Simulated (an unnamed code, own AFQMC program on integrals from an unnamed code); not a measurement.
# AlGaGe (triplet): quantum Monte Carlo beside coupled cluster, cc-pVDZ

How near does AFQMC come to the top of the ladder for AlGaGe (triplet)?

Computed with the unnamed code, Gaussian basis, and an in-house AFQMC program on its integrals; all values are calculated. Level: cc-pVDZ, frozen cores.

The runs, in order: PBE (unrestricted); r2SCAN (unrestricted); PBE0 (unrestricted); B3LYP (unrestricted); wB97M-V (unrestricted); B2PLYP (unrestricted); CCSD(T) on UHF; CCSDT(Q) on UHF; MP2 on UHF; MP2 on UHF; PBE (unrestricted); r2SCAN (unrestricted); PBE0 (unrestricted); B3LYP (unrestricted); wB97M-V (unrestricted); B2PLYP (unrestricted); Phaseless AFQMC, CISD trial on UHF; Phaseless AFQMC, single-determinant trial on UHF; Free-projection AFQMC, CISD trial on UHF; CCSD(T) on ROHF; CCSDT(Q) on ROHF; Phaseless AFQMC, single-determinant trial on ROHF; Free-projection AFQMC, CISD trial on ROHF.

3 further runs of the same task are left out: 3 that didn't finish.

## 1. The geometry

The geometry is a PBE0/def2-TZVP stationary point (not a proven minimum) of the parent state, kept for this charge and spin. No spin-orbit coupling is included. The filled d shell of Ge, Ga may be among the frozen orbitals whatever the setting's name suggests; the logs give the count.

3 atoms, charge 0, spin multiplicity 3.

Atoms are counted from 1 here; the program's logs count them from 0.

Bond lengths: Al1–Ge2 2.456 Å, Al1–Ga3 2.431 Å, Ge2–Ga3 2.458 Å. Angles: Ge2–Al1–Ga3 60.4°, Al1–Ge2–Ga3 59.3°, Al1–Ga3–Ge2 60.3°.

## 2. PBE (unrestricted)

Input file in.yaml:

```yaml
crystal:
  periodic: [false, false, false]
  atoms:
    - {symbol: Al, position_ang: [0.000000, -1.774061, -0.079238]}
    - {symbol: Ge, position_ang: [0.000000, 0.310737, 1.218733]}
    - {symbol: Ga, position_ang: [0.000000, 0.362792, -1.239057]}
basis:
  gaussian: {orbitals: cc-pVDZ}
magnetization: {spin_polarized: true, initial_magnetization: 2}
hamiltonian: {xc: {name: PBE}}
output: {orbitals: {seedname: orbitals}}
```

On the command line:

```sh
$ dft run in.yaml --threads 1 --pin off --events-out ev --progress --plain --max-ram 1843MiB
```

Standard output (excerpt; [...] marks lines left out):

```text
Functional definition: PBE
  name "PBE"
  cite "Perdew, Burke & Ernzerhof, Phys. Rev. Lett. 77, 3865 (1996) doi:10.1103/PhysRevLett.77.3865"
  parent pbe
[...]
835 factors; integrals over basis functions are off by at most 6.4e-4 eV
[...]
mean field -115470.05970582 eV, -4243.4464257712 hartree, gradient 3.1e-6 eV, S^2 2.011792; 12 other end points of the search recorded, 0 dependent functions left out
reference -115470.05973547 eV, -4243.4464268610 hartree; 39, 37 occupied and 33, 35 virtual orbitals, 835 factors
Total energy: -115470.05973547 eV, -4243.4464268610 hartree
```

Wall time 14 s (1 thread of Intel Xeon 6975P-C (Granite Rapids), shared host); peak memory 0.37 GiB.

From the report: ⟨S²⟩ of the determinant 2.012 (pure triplet: 2.00).

## 3. r2SCAN (unrestricted)

in.yaml: that of step 2 with these lines changed.

```diff
@@ -9,3 +9,2 @@
 magnetization: {spin_polarized: true, initial_magnetization: 2}
-hamiltonian: {xc: {name: PBE}}
-output: {orbitals: {seedname: orbitals}}
+hamiltonian: {xc: {name: r2SCAN}}
```

Same command.

Standard output (excerpt; [...] marks lines left out):

```text
Functional definition: r2SCAN
  name "r2SCAN"
  cite "Furness, Kaplan, Ning, Perdew & Sun, J. Phys. Chem. Lett. 11, 8208 (2020) doi:10.1021/acs.jpclett.0c02405"
  cite "Furness, Kaplan, Ning, Perdew & Sun, J. Phys. Chem. Lett. 11, 9248 (2020) doi:10.1021/acs.jpclett.0c03077"
  parent r2scan
[...]
835 factors; integrals over basis functions are off by at most 6.4e-4 eV
[...]
mean field -115488.58146348 eV, -4244.1270878106 hartree, gradient 1.9e-5 eV, S^2 2.031820; 14 other end points of the search recorded, 0 dependent functions left out
reference -115488.58147602 eV, -4244.1270882717 hartree; 39, 37 occupied and 33, 35 virtual orbitals, 835 factors
Total energy: -115488.58147602 eV, -4244.1270882717 hartree
```

Run time: 34 s. Hardware: 1 thread of Intel Xeon 6975P-C (Granite Rapids), shared host; peak memory 0.37 GiB.

From the report: ⟨S²⟩ of the determinant 2.032 (pure triplet: 2.00).

## 4. PBE0 (unrestricted)

in.yaml: that of step 3 with these lines changed.

```diff
@@ -9,2 +9,3 @@
 magnetization: {spin_polarized: true, initial_magnetization: 2}
-hamiltonian: {xc: {name: r2SCAN}}
+hamiltonian: {xc: {name: PBE0}}
+output: {orbitals: {seedname: orbitals}}
```

Launched as before.

Standard output (excerpt; [...] marks lines left out):

```text
Functional definition: PBE0
  name "PBE0"
  cite "Adamo & Barone, J. Chem. Phys. 110, 6158 (1999) doi:10.1063/1.478522"
  cite "Perdew, Burke & Ernzerhof, Phys. Rev. Lett. 77, 3865 (1996) doi:10.1103/PhysRevLett.77.3865"
  parent pbe
[...]
835 factors; integrals over basis functions are off by at most 6.4e-4 eV
[...]
mean field -115472.95916130 eV, -4243.5529787950 hartree, gradient 1.4e-5 eV, S^2 2.025739; 5 other end points of the search recorded, 0 dependent functions left out
reference -115472.95918358 eV, -4243.5529796136 hartree; 39, 37 occupied and 33, 35 virtual orbitals, 835 factors
Total energy: -115472.95918358 eV, -4243.5529796136 hartree
```

It took 7 s on 1 thread of Intel Xeon 6975P-C (Granite Rapids), shared host; peak memory 0.37 GiB.

From the report: ⟨S²⟩ of the determinant 2.026 (pure triplet: 2.00).

## 5. B3LYP (unrestricted)

in.yaml: that of step 4 with these lines changed.

```diff
@@ -9,3 +9,2 @@
 magnetization: {spin_polarized: true, initial_magnetization: 2}
-hamiltonian: {xc: {name: PBE0}}
-output: {orbitals: {seedname: orbitals}}
+hamiltonian: {xc: {name: B3LYP}}
```

Launched as before.

Standard output (excerpt; [...] marks lines left out):

```text
Functional definition: B3LYP
  name "B3LYP"
  cite "Stephens, Devlin, Chabalowski & Frisch, J. Phys. Chem. 98, 11623 (1994) doi:10.1021/j100096a001"
  cite "Becke, Phys. Rev. A 38, 3098 (1988) doi:10.1103/PhysRevA.38.3098"
  cite "Lee, Yang & Parr, Phys. Rev. B 37, 785 (1988) doi:10.1103/PhysRevB.37.785"
  cite "Vosko, Wilk & Nusair, Can. J. Phys. 58, 1200 (1980) doi:10.1139/p80-159"
[...]
835 factors; integrals over basis functions are off by at most 6.4e-4 eV
[...]
mean field -115493.03187883 eV, -4244.2906375585 hartree, gradient 6.4e-6 eV, S^2 2.015288; 9 other end points of the search recorded, 0 dependent functions left out
reference -115493.03207108 eV, -4244.2906446232 hartree; 39, 37 occupied and 33, 35 virtual orbitals, 835 factors
Total energy: -115493.03207108 eV, -4244.2906446232 hartree
```

Run time: 16 s. Hardware: 1 thread of Intel Xeon 6975P-C (Granite Rapids), shared host; peak memory 0.37 GiB.

From the report: ⟨S²⟩ of the determinant 2.015 (pure triplet: 2.00).

## 6. wB97M-V (unrestricted)

in.yaml: that of step 5 with these lines changed.

```diff
@@ -9,2 +9,3 @@
 magnetization: {spin_polarized: true, initial_magnetization: 2}
-hamiltonian: {xc: {name: B3LYP}}
+hamiltonian: {xc: {name: wB97M-V}}
+output: {orbitals: {seedname: orbitals}}
```

Same command.

Standard output (excerpt; [...] marks lines left out):

```text
Functional definition: wB97M-V
  name "wB97M-V"
  cite "Mardirossian & Head-Gordon, J. Chem. Phys. 144, 214110 (2016) doi:10.1063/1.4952647"
  cite "Becke, J. Chem. Phys. 107, 8554 (1997) doi:10.1063/1.475007"
  cite "Vydrov & Van Voorhis, J. Chem. Phys. 133, 244103 (2010) doi:10.1063/1.3521275"
  # Of w^i u^j: cxij and so on, Table III.
[...]
  gx(w, u) = 1 - cx + cx01*u + cx10*w
[...]
835 factors; integrals over basis functions are off by at most 6.4e-4 eV
225 factors; integrals over basis functions are off by at most 5.1e-6 eV
[...]
mean field -115483.61288143 eV, -4243.9444957884 hartree, gradient 1.3e-5 eV, S^2 2.022726; 4 other end points of the search recorded, 0 dependent functions left out
reference -115483.61291430 eV, -4243.9444969962 hartree; 39, 37 occupied and 33, 35 virtual orbitals, 835 factors
Total energy: -115483.61291430 eV, -4243.9444969962 hartree
```

Wall time 23 s (1 thread of Intel Xeon 6975P-C (Granite Rapids), shared host); peak memory 0.43 GiB.

From the report: ⟨S²⟩ of the determinant 2.023 (pure triplet: 2.00).

## 7. B2PLYP (unrestricted)

in.yaml: that of step 6 with these lines changed.

```diff
@@ -9,3 +9,3 @@
 magnetization: {spin_polarized: true, initial_magnetization: 2}
-hamiltonian: {xc: {name: wB97M-V}}
-output: {orbitals: {seedname: orbitals}}
+hamiltonian: {xc: {name: B2PLYP}}
+correlation: {electrons: outside_noble_gas}
```

The command is unchanged.

Standard output (excerpt; [...] marks lines left out):

```text
Functional definition: B2PLYP
  name "B2PLYP"
  cite "Grimme, J. Chem. Phys. 124, 034108 (2006) doi:10.1063/1.2148954"
  cite "Becke, Phys. Rev. A 38, 3098 (1988) doi:10.1103/PhysRevA.38.3098"
  cite "Lee, Yang & Parr, Phys. Rev. B 37, 785 (1988) doi:10.1103/PhysRevB.37.785"
[...]
835 factors; integrals over basis functions are off by at most 6.4e-4 eV
[...]
mean field -115462.30195538 eV, -4243.1613337009 hartree, gradient 6.6e-6 eV, S^2 2.046508; 6 other end points of the search recorded, 0 dependent functions left out
33 core orbitals not correlated: weight in the atoms' cores, before any rotation towards them, 0.999 or more for the frozen orbitals, at most 0.002 for the correlated occupied ones
reference -115462.30207746 eV, -4243.1613381873 hartree; 6, 4 occupied and 33, 35 virtual orbitals, 835 factors
second order -6.32090488 eV of doubles, -0.00000000 eV of singles
Total energy: -115464.00872178 eV, -4243.2240562092 hartree
```

It took 10 s on 1 thread of Intel Xeon 6975P-C (Granite Rapids), shared host; peak memory 0.37 GiB.

From the report: ⟨S²⟩ of the determinant 2.047 (pure triplet: 2.00).

## 8. CCSD(T) on UHF

in.yaml: that of step 7 with these lines changed.

```diff
@@ -9,3 +9,2 @@
 magnetization: {spin_polarized: true, initial_magnetization: 2}
-hamiltonian: {xc: {name: B2PLYP}}
-correlation: {electrons: outside_noble_gas}
+correlation: {method: ccsd_t, electrons: outside_noble_gas, hamiltonian_folder: ham}
```

Same command.

Standard output (excerpt; [...] marks lines left out):

```text
Functional definition: HF
  name "HF"
  cite "Fock, Z. Phys. 61, 126 (1930) doi:10.1007/BF01340294"
  parent pbe
[...]
835 factors; integrals over basis functions are off by at most 6.4e-4 eV
[...]
mean field -115387.78134792 eV, -4240.4227518887 hartree, gradient 2.9e-6 eV, S^2 2.327126; 32 other end points of the search recorded, 0 dependent functions left out
[...]
33 core orbitals not correlated: weight in the atoms' cores, before any rotation towards them, 0.999 or more for the frozen orbitals, at most 0.001 for the correlated occupied ones
reference -115387.78134792 eV, -4240.4227518887 hartree; 6, 4 occupied and 33, 35 virtual orbitals, 835 factors
second order -4.45710884 eV of doubles, -0.00000000 eV of singles
cycle   1  -5.34984682 eV  change    5.9e-7 eV  update   2.0e-6
perturbative correction -0.37186921 eV, -0.0136659414 hartree
Total energy: -115393.50306394 eV, -4240.6330210743 hartree
```

It took 2 min on 1 thread of Intel Xeon 6975P-C (Granite Rapids), shared host; peak memory 0.37 GiB.

From the report: ⟨S²⟩ of the determinant 2.327 (pure triplet: 2.00); correlation -5.7217 eV; T1 0.058; largest double amplitude 0.11.

This run also writes the integrals to the folder ham.

## 9. CCSDT(Q) on UHF

in.yaml: that of step 8 with these lines changed.

```diff
@@ -9,2 +9,2 @@
 magnetization: {spin_polarized: true, initial_magnetization: 2}
-correlation: {method: ccsd_t, electrons: outside_noble_gas, hamiltonian_folder: ham}
+correlation: {method: ccsdt_q, electrons: outside_noble_gas}
```

Launched as before.

Standard output (excerpt; [...] marks lines left out):

```text
Functional definition: HF
  name "HF"
  cite "Fock, Z. Phys. 61, 126 (1930) doi:10.1007/BF01340294"
  parent pbe
[...]
1434 factors; integrals over basis functions are off by at most 1.3e-7 eV
[...]
mean field -115387.78144165 eV, -4240.4227553334 hartree, gradient 5.3e-7 eV, S^2 2.327129; 34 other end points of the search recorded, 0 dependent functions left out
[...]
reference -115387.78144165 eV, -4240.4227553334 hartree; 6, 4 occupied and 33, 35 virtual orbitals, 1434 factors
second order -4.45712124 eV of doubles, -0.00000000 eV of singles
cycle   1  -4.90772272 eV  change   -4.5e-1 eV  update   1.3e-1
[...]
cycle  28  -5.77711185 eV  change   -4.9e-7 eV  update   6.6e-7
perturbative correction -0.04323638 eV, -0.0015889076 hartree
Total energy: -115393.60178988 eV, -4240.6366491855 hartree
```

Wall time 3.6 min (1 thread of Intel Xeon 6975P-C (Granite Rapids), shared host); peak memory 0.42 GiB.

From the report: ⟨S²⟩ of the determinant 2.327 (pure triplet: 2.00); correlation -5.8203 eV; T1 0.064; largest double amplitude 0.13.

## 10. MP2 on UHF

in.yaml: that of step 9 with these lines changed.

```diff
@@ -7,4 +7,4 @@
 basis:
-  gaussian: {orbitals: cc-pVDZ}
+  gaussian: {orbitals: def2-TZVPP}
 magnetization: {spin_polarized: true, initial_magnetization: 2}
-correlation: {method: ccsdt_q, electrons: outside_noble_gas}
+correlation: {method: mp2, electrons: outside_noble_gas}
```

The command is unchanged.

Standard output (excerpt; [...] marks lines left out):

```text
Functional definition: HF
  name "HF"
  cite "Fock, Z. Phys. 61, 126 (1930) doi:10.1007/BF01340294"
  parent pbe
[...]
912 factors; integrals over basis functions are off by at most 1.2e-3 eV
[...]
mean field -115389.59969435 eV, -4240.4895748874 hartree, gradient 7.9e-6 eV, S^2 2.343841; 20 other end points of the search recorded, 0 dependent functions left out
33 core orbitals not correlated: weight in the atoms' cores, before any rotation towards them, 0.999 or more for the frozen orbitals, at most 0.001 for the correlated occupied ones
reference -115389.59969435 eV, -4240.4895748874 hartree; 6, 4 occupied and 99, 101 virtual orbitals, 912 factors
second order -5.31970373 eV of doubles, -0.00000000 eV of singles
Total energy: -115394.91939808 eV, -4240.6850703938 hartree
```

Run time: 88 s. Hardware: 1 thread of Intel Xeon 6975P-C (Granite Rapids), shared host; peak memory 0.51 GiB.

From the report: ⟨S²⟩ of the determinant 2.344 (pure triplet: 2.00).

## 11. MP2 on UHF

in.yaml: that of step 10 with these lines changed.

```diff
@@ -7,3 +7,3 @@
 basis:
-  gaussian: {orbitals: def2-TZVPP}
+  gaussian: {orbitals: "def2-QZVPP.json"}
 magnetization: {spin_polarized: true, initial_magnetization: 2}
```

Launched as before.

Standard output (excerpt; [...] marks lines left out):

```text
Functional definition: HF
  name "HF"
  cite "Fock, Z. Phys. 61, 126 (1930) doi:10.1007/BF01340294"
  parent pbe
[...]
1630 factors; integrals over basis functions are off by at most 1.1e-3 eV
[...]
mean field -115391.97062500 eV, -4240.5767049817 hartree, gradient 7.0e-6 eV, S^2 2.354394; 20 other end points of the search recorded, 0 dependent functions left out
33 core orbitals not correlated: weight in the atoms' cores, before any rotation towards them, 0.999 or more for the frozen orbitals, at most 0.001 for the correlated occupied ones
reference -115391.97062500 eV, -4240.5767049817 hartree; 6, 4 occupied and 209, 211 virtual orbitals, 1630 factors
second order -5.64994295 eV of doubles, -0.00000000 eV of singles
Total energy: -115397.62056795 eV, -4240.7843365555 hartree
```

It took 7.8 min on 1 thread of Intel Xeon 6975P-C (Granite Rapids), shared host; peak memory 0.97 GiB.

From the report: ⟨S²⟩ of the determinant 2.354 (pure triplet: 2.00).

## 12. PBE (unrestricted)

in.yaml: that of step 11 with these lines changed.

```diff
@@ -7,4 +7,5 @@
 basis:
-  gaussian: {orbitals: "def2-QZVPP.json"}
+  gaussian: {orbitals: def2-TZVP}
 magnetization: {spin_polarized: true, initial_magnetization: 2}
-correlation: {method: mp2, electrons: outside_noble_gas}
+hamiltonian: {xc: {name: PBE}}
+output: {orbitals: {seedname: orbitals}}
```

The command is unchanged.

Standard output (excerpt; [...] marks lines left out):

```text
Functional definition: PBE
  name "PBE"
  cite "Perdew, Burke & Ernzerhof, Phys. Rev. Lett. 77, 3865 (1996) doi:10.1103/PhysRevLett.77.3865"
  parent pbe
[...]
985 factors; their error is unknown
[...]
mean field -115471.98450229 eV, -4243.5171607371 hartree, gradient 1.6e-5 eV, S^2 2.012681; 11 other end points of the search recorded, 0 dependent functions left out
reference -115471.98453171 eV, -4243.5171618182 hartree; 39, 37 occupied and 94, 96 virtual orbitals, 985 factors
Total energy: -115471.98453171 eV, -4243.5171618182 hartree
```

Run time: 34 s. Hardware: 1 thread of Intel Xeon 6975P-C (Granite Rapids), shared host; peak memory 0.37 GiB.

From the report: ⟨S²⟩ of the determinant 2.013 (pure triplet: 2.00).

## 13. r2SCAN (unrestricted)

in.yaml: that of step 12 with these lines changed.

```diff
@@ -9,3 +9,2 @@
 magnetization: {spin_polarized: true, initial_magnetization: 2}
-hamiltonian: {xc: {name: PBE}}
-output: {orbitals: {seedname: orbitals}}
+hamiltonian: {xc: {name: r2SCAN}}
```

The command is unchanged.

Standard output (excerpt; [...] marks lines left out):

```text
Functional definition: r2SCAN
  name "r2SCAN"
  cite "Furness, Kaplan, Ning, Perdew & Sun, J. Phys. Chem. Lett. 11, 8208 (2020) doi:10.1021/acs.jpclett.0c02405"
  cite "Furness, Kaplan, Ning, Perdew & Sun, J. Phys. Chem. Lett. 11, 9248 (2020) doi:10.1021/acs.jpclett.0c03077"
  parent r2scan
[...]
985 factors; their error is unknown
[...]
mean field -115490.56670628 eV, -4244.2000441379 hartree, gradient 6.1e-6 eV, S^2 2.034346; 13 other end points of the search recorded, 0 dependent functions left out
reference -115490.56671900 eV, -4244.2000446056 hartree; 39, 37 occupied and 94, 96 virtual orbitals, 985 factors
Total energy: -115490.56671900 eV, -4244.2000446056 hartree
```

Run time: 75 s. Hardware: 1 thread of Intel Xeon 6975P-C (Granite Rapids), shared host; peak memory 0.4 GiB.

From the report: ⟨S²⟩ of the determinant 2.034 (pure triplet: 2.00).

## 14. PBE0 (unrestricted)

in.yaml: that of step 13 with these lines changed.

```diff
@@ -9,2 +9,3 @@
 magnetization: {spin_polarized: true, initial_magnetization: 2}
-hamiltonian: {xc: {name: r2SCAN}}
+hamiltonian: {xc: {name: PBE0}}
+output: {orbitals: {seedname: orbitals}}
```

Launched as before.

Standard output (excerpt; [...] marks lines left out):

```text
Functional definition: PBE0
  name "PBE0"
  cite "Adamo & Barone, J. Chem. Phys. 110, 6158 (1999) doi:10.1063/1.478522"
  cite "Perdew, Burke & Ernzerhof, Phys. Rev. Lett. 77, 3865 (1996) doi:10.1103/PhysRevLett.77.3865"
  parent pbe
[...]
882 factors; integrals over basis functions are off by at most 1.2e-3 eV
[...]
mean field -115474.76414029 eV, -4243.6193105493 hartree, gradient 5.6e-6 eV, S^2 2.026933; 4 other end points of the search recorded, 0 dependent functions left out
reference -115474.76416242 eV, -4243.6193113625 hartree; 39, 37 occupied and 94, 96 virtual orbitals, 882 factors
Total energy: -115474.76416242 eV, -4243.6193113625 hartree
```

Wall time 15 s (1 thread of Intel Xeon 6975P-C (Granite Rapids), shared host); peak memory 0.4 GiB.

From the report: ⟨S²⟩ of the determinant 2.027 (pure triplet: 2.00).

## 15. B3LYP (unrestricted)

in.yaml: that of step 14 with these lines changed.

```diff
@@ -9,3 +9,2 @@
 magnetization: {spin_polarized: true, initial_magnetization: 2}
-hamiltonian: {xc: {name: PBE0}}
-output: {orbitals: {seedname: orbitals}}
+hamiltonian: {xc: {name: B3LYP}}
```

Same command.

Standard output (excerpt; [...] marks lines left out):

```text
Functional definition: B3LYP
  name "B3LYP"
  cite "Stephens, Devlin, Chabalowski & Frisch, J. Phys. Chem. 98, 11623 (1994) doi:10.1021/j100096a001"
  cite "Becke, Phys. Rev. A 38, 3098 (1988) doi:10.1103/PhysRevA.38.3098"
  cite "Lee, Yang & Parr, Phys. Rev. B 37, 785 (1988) doi:10.1103/PhysRevB.37.785"
  cite "Vosko, Wilk & Nusair, Can. J. Phys. 58, 1200 (1980) doi:10.1139/p80-159"
[...]
882 factors; integrals over basis functions are off by at most 1.2e-3 eV
[...]
mean field -115494.91625023 eV, -4244.3598869302 hartree, gradient 1.3e-5 eV, S^2 2.015960; 9 other end points of the search recorded, 0 dependent functions left out
reference -115494.91644103 eV, -4244.3598939417 hartree; 39, 37 occupied and 94, 96 virtual orbitals, 882 factors
Total energy: -115494.91644103 eV, -4244.3598939417 hartree
```

Run time: 36 s. Hardware: 1 thread of Intel Xeon 6975P-C (Granite Rapids), shared host; peak memory 0.46 GiB.

From the report: ⟨S²⟩ of the determinant 2.016 (pure triplet: 2.00).

## 16. wB97M-V (unrestricted)

in.yaml: that of step 15 with these lines changed.

```diff
@@ -9,2 +9,3 @@
 magnetization: {spin_polarized: true, initial_magnetization: 2}
-hamiltonian: {xc: {name: B3LYP}}
+hamiltonian: {xc: {name: wB97M-V}}
+output: {orbitals: {seedname: orbitals}}
```

Launched as before.

Standard output (excerpt; [...] marks lines left out):

```text
Functional definition: wB97M-V
  name "wB97M-V"
  cite "Mardirossian & Head-Gordon, J. Chem. Phys. 144, 214110 (2016) doi:10.1063/1.4952647"
  cite "Becke, J. Chem. Phys. 107, 8554 (1997) doi:10.1063/1.475007"
  cite "Vydrov & Van Voorhis, J. Chem. Phys. 133, 244103 (2010) doi:10.1063/1.3521275"
  # Of w^i u^j: cxij and so on, Table III.
[...]
  gx(w, u) = 1 - cx + cx01*u + cx10*w
[...]
882 factors; integrals over basis functions are off by at most 1.2e-3 eV
205 factors; integrals over basis functions are off by at most 4.7e-5 eV
[...]
mean field -115485.31381141 eV, -4244.0070038121 hartree, gradient 9.3e-6 eV, S^2 2.022126; 5 other end points of the search recorded, 0 dependent functions left out
reference -115485.31384441 eV, -4244.0070050248 hartree; 39, 37 occupied and 94, 96 virtual orbitals, 882 factors
Total energy: -115485.31384441 eV, -4244.0070050248 hartree
```

It took 52 s on 1 thread of Intel Xeon 6975P-C (Granite Rapids), shared host; peak memory 0.67 GiB.

From the report: ⟨S²⟩ of the determinant 2.022 (pure triplet: 2.00).

(Part 1 of 2 ends here.)
